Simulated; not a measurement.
SrMg: equation of state with PBE

Crystal: SrMg.

```
Sr Mg
1.0
     2.04181    1.17884    5.52242
    -2.04181    1.17884    5.52242
     0.00000   -2.35768    5.52242
Sr Mg
1 1
Cartesian
  0.0000 0.0000 8.2836
  0.0000 0.0000 0.0000
```

The cell comes from a database or a generator and needn't be the stable form of this composition.

```json
{
 "Program": "unnamed code",
 "Task": "equation of state",
 "Functional": "PBE",
 "Potentials or basis": "built-in PAW",
 "Cutoff": "420 eV",
 "Density cutoff": "1680 eV",
 "k mesh": "8 × 8 × 8",
 "Occupations": "fermi-dirac, width 0.05 eV",
 "Spin": "no spin polarisation"
}
```

```json
{
 "Equilibrium volume": "40.13 Å³/atom",
 "Bulk modulus at fixed shape and positions": "16.2 GPa",
 "Pressure derivative of the bulk modulus": "3.5"
}
```

Energy against volume, from the lowest point:
| volume (Å³/atom) | energy (meV/atom) |
| --- | --- |
| 37.484 | 9.62 |
| 38.282 | 4.50 |
| 39.079 | 1.35 |
| 39.877 | 0.00 |
| 40.674 | 0.29 |
| 41.472 | 2.09 |
| 42.269 | 5.27 |

All runs of the series together: 13 s on 2 threads of Arm Neoverse V2 (shared host).

Caveat: the cell was scaled at fixed shape and fractional positions, which overstates the stiffness of a crystal with free parameters, most of all of layers and chains.
